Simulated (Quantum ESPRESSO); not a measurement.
**InPt under changes of volume**

One of the cells (18.774 Å³/atom); the others are scaled copies at fixed shape and fractional positions:

```
Pt In
1.0
     1.58244    0.91362    4.32863
    -1.58244    0.91362    4.32863
     0.00000   -1.82725    4.32863
Pt In
1 1
Cartesian
  0.0000 0.0000 0.0000
  0.0000 0.0000 6.4930
```

The cell comes from a database or a generator and needn't be the stable form of this composition.

- Program: Quantum ESPRESSO 7.5
- Functional: PBEsol
- Potentials or basis: GBRV 1.5 PBEsol
- Cutoff: 762 eV
- Density cutoff: 6095 eV
- k mesh: 10 × 10 × 10
- Occupations: fermi-dirac, width 0.05 eV
- Spin: no spin polarisation

```tsv
volume (Å³/atom)	energy over the lowest point (meV/atom)	pressure (GPa)
17.648	0.00	1.0
18.023	0.89	-2.2
18.399	8.88	-5.0
18.774	23.04	-7.5
19.150	?	?
19.525	66.84	-11.4
19.901	95.15	-13.1
```

Task: What does the run at 19.150 Å³/atom give?

Result: Energy over the lowest point 42.59 meV/atom; pressure -9.6 GPa.

Worked out: A Birch-Murnaghan fit of order 3 (a polynomial in V^(-2/3)) to the other rows has its minimum at 17.79 Å³/atom with B0 = V·E''(V) = 156 GPa and B' = 5.5 at fixed shape and positions, which overstates the stiffness. It gives 42.63 meV/atom at 19.150 Å³/atom, against the run's 42.59, and -dE/dV = -9.4 GPa, against -9.6.

Energies are extrapolated to zero smearing.

Time and hardware: 7 timed runs behind this (PBEsol single point; inputs of 2 atoms) took 1.9 to 2.4 min of wall time each (median 2.1 min), on 2 MPI ranks of Intel Xeon Platinum 8259CL (Skylake/Cascade Lake). Launch command: `OMP_NUM_THREADS=1 mpirun -n 2 pw.x -nk 2 -in pw.in > pw.out`. The hosts were shared with other jobs.
